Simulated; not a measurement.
# GaNH (quartet): inputs that go wrong at a displaced geometry (v2)

4 inputs are run for GaNH (quartet) as typed; the log has to tell whether the result can be used and what must change.

The runs use an electronic-structure code, Gaussian basis; the settings change from run to run.

21 further runs of the same task are left out: 8 for a known fault of the program, 3 that didn't finish, 10 set aside as unsound or not needed.

## (1) The system

The geometry is a PBE0/def2-TZVP stationary point (not a proven minimum) with its atoms shifted at random (size 0.100 Å). No spin-orbit coupling is included. The filled d shell of Ga may be among the frozen orbitals whatever the setting's name suggests; the logs give the count.

3 atoms, charge 0, spin multiplicity 4.

Atoms are counted from 1 here; the program's logs count them from 0.

Bond lengths: N1–Ga2 2.054 Å, N1–H3 1.015 Å. Angles: Ga2–N1–H3 103.0°.

## (2) Attempt 1

Contents of in.yaml:

```yaml
crystal:
  periodic: [false, false, false]
  atoms:
    - {symbol: N, position_ang: [0.136710, -0.136192, 1.676501]}
    - {symbol: Ga, position_ang: [-0.028164, 0.015407, -0.365497]}
    - {symbol: H, position_ang: [0.048456, 0.826794, 1.985566]}
basis:
  gaussian: {orbitals: cc-pVDZ}
magnetization: {spin_polarized: false, initial_magnetization: 3}
hamiltonian: {pseudopotentials: {relativity: none}}
correlation: {method: sc_nevpt2, electrons: outside_noble_gas, active_space: {window: {electrons: 9, orbitals: 6}}}
output: {forces: true}
```

Command:

```sh
> dft run in.yaml --threads 1 --pin off --events-out ev --progress --plain --max-ram 2393MiB
```

Standard output:

```text
Functional definition: HF
  name "HF"
  cite "Fock, Z. Phys. 61, 126 (1930) doi:10.1007/BF01340294"
  parent pbe
  exchange = exact_x
  correlation = 0
504 factors; integrals over basis functions are off by at most 1.3e-3 eV
mean field evaluation 1: about -53826.8214 eV, gradient 1.1e1 eV
mean field evaluation 2: about -53826.8246 eV, gradient 1.1e1 eV
mean field evaluation 4: about -53827.4292 eV, gradient 2.6e0 eV
mean field evaluation 8: about -53827.4645 eV, gradient 3.1e-1 eV
mean field evaluation 16: about -53827.4897 eV, gradient 7.7e-6 eV
mean field evaluation 32: about -53825.2654 eV, gradient 2.0e-6 eV
mean field evaluation 64: about -53825.8502 eV, gradient 1.2e0 eV
mean field evaluation 96: about -53827.4895 eV, gradient 3.4e-2 eV
mean field evaluation 128: about -53827.4155 eV, gradient 6.5e-3 eV
mean field -53827.48967631 eV, -1978.1237600216 hartree, gradient 7.7e-6 eV, S^2 3.750000; 15 other end points of the search recorded, 0 dependent functions left out
reference -53827.48967631 eV, -1978.1237600216 hartree; 21, 18 occupied and 25, 28 virtual orbitals, 504 factors
state -53827.50627924 eV, -1978.1243701680 hartree
state -53827.50627924 eV, -1978.1243701680 hartree; corrected -53831.61856526 eV, -1978.2754938918 hartree
the calculation of the forces begins
Error: an active orbital is full or empty, and SC-NEVPT2 has no forces then: leave it out of the active space
```

It took 4.7 s on 1 thread of Arm Neoverse V2, shared host.

What is wrong: The run stopped with an error. It says: «an active orbital is full or empty, and SC-NEVPT2 has no forces then: leave it out of the active space». Cure: drop the forces, or choose an active space whose orbitals are all partly filled.

## (3) Attempt 2

Contents of in.yaml:

```yaml
crystal:
  periodic: [false, false, false]
  atoms:
    - {symbol: N, position_ang: [0.136710, -0.136192, 1.676501]}
    - {symbol: Ga, position_ang: [-0.028164, 0.015407, -0.365497]}
    - {symbol: H, position_ang: [0.048456, 0.826794, 1.985566]}
basis:
  gaussian: {orbitals: cc-pVDZ}
magnetization: {spin_polarized: false, initial_magnetization: 3}
correlation: {method: fic_mrcisd_q, electrons: outside_noble_gas, active_space: {window: {electrons: 5, orbitals: 5}, states: [{multiplicity: 4, weights: [1, 1]}], root: 5}}
```

Same command.

Standard output:

```text
Error: the active space averages no state 5, counted from zero
```

Run time: 0.03 s. Hardware: 1 thread of Arm Neoverse V2, shared host.

**Diagnosis.** The run was refused. The root asked for lies beyond the states averaged. To mend it, average more states or name a lower root.

## (4) Attempt 3

Contents of in.yaml:

```yaml
crystal:
  periodic: [false, false, false]
  atoms:
    - {symbol: N, position_ang: [0.136710, -0.136192, 1.676501]}
    - {symbol: Ga, position_ang: [-0.028164, 0.015407, -0.365497]}
    - {symbol: H, position_ang: [0.048456, 0.826794, 1.985566]}
basis:
  gaussian: {orbitals: cc-pVDZ, point_charges: [{charge: 1.00, position_ang: [3.384, 0.535, 0.622]}]}
correlation: {active_space: {window: {electrons: 5, orbitals: 5}}}
scf: {omitted_lower_state_checks: [cluster_reference]}
magnetization: {spin_polarized: true, initial_magnetization: 3}
```

Same command.

Standard output:

```text
Error: invalid value for `correlation.active_space`: it starts from restricted Hartree–Fock orbitals; set hamiltonian.xc: hf without magnetization.spin_polarized
```

It took 0.03 s on 1 thread of Arm Neoverse V2, shared host.

**Diagnosis.** The run was refused. An active space is asked on unrestricted orbitals. Cure: drop spin_polarized: true.

## (5) Attempt 4

Contents of in.yaml:

```yaml
crystal:
  periodic: [false, false, false]
  atoms:
    - {symbol: N, position_ang: [0.136710, -0.136192, 1.676501]}
    - {symbol: Ga, position_ang: [-0.028164, 0.015407, -0.365497]}
    - {symbol: H, position_ang: [0.048456, 0.826794, 1.985566]}
basis:
  gaussian: {orbitals: aug-cc-pVDZ}
magnetization: {spin_polarized: false, initial_magnetization: 3}
hamiltonian: {xc: r2scan}
correlation: {method: sc_nevpt2, electrons: valence, active_space: {window: {electrons: 5, orbitals: 5}}}
accuracy: high
scf: {lower_state_search: light}
```

Same command.

Standard output:

```text
Error: invalid value for `correlation.active_space`: it starts from restricted Hartree–Fock orbitals; set hamiltonian.xc: hf without magnetization.spin_polarized
```

Wall time 0.03 s (1 thread of Arm Neoverse V2, shared host).

**Diagnosis.** The run was refused. An active space is asked on a functional's orbitals. Cure: start from Hartree-Fock.

## (6) Summary

| attempt | level | ended | cause | time |
| --- | --- | --- | --- | --- |
| 1 | NEVPT2(9,6)/cc-pVDZ | stopped by an error | an active orbital is full or empty, and SC-NEVPT2 has no forces then: leave it out of the active space | 4.7 s |
| 2 | MRCISD+Q(5,5)/cc-pVDZ | refused | the root asked for lies beyond the states averaged | 0.03 s |
| 3 | CASSCF(5,5)/cc-pVDZ | refused | an active space is asked on unrestricted orbitals | 0.03 s |
| 4 | NEVPT2(5,5)/aug-cc-pVDZ | refused | an active space is asked on a functional's orbitals | 0.03 s |

1 stopped by an error, 3 refused.
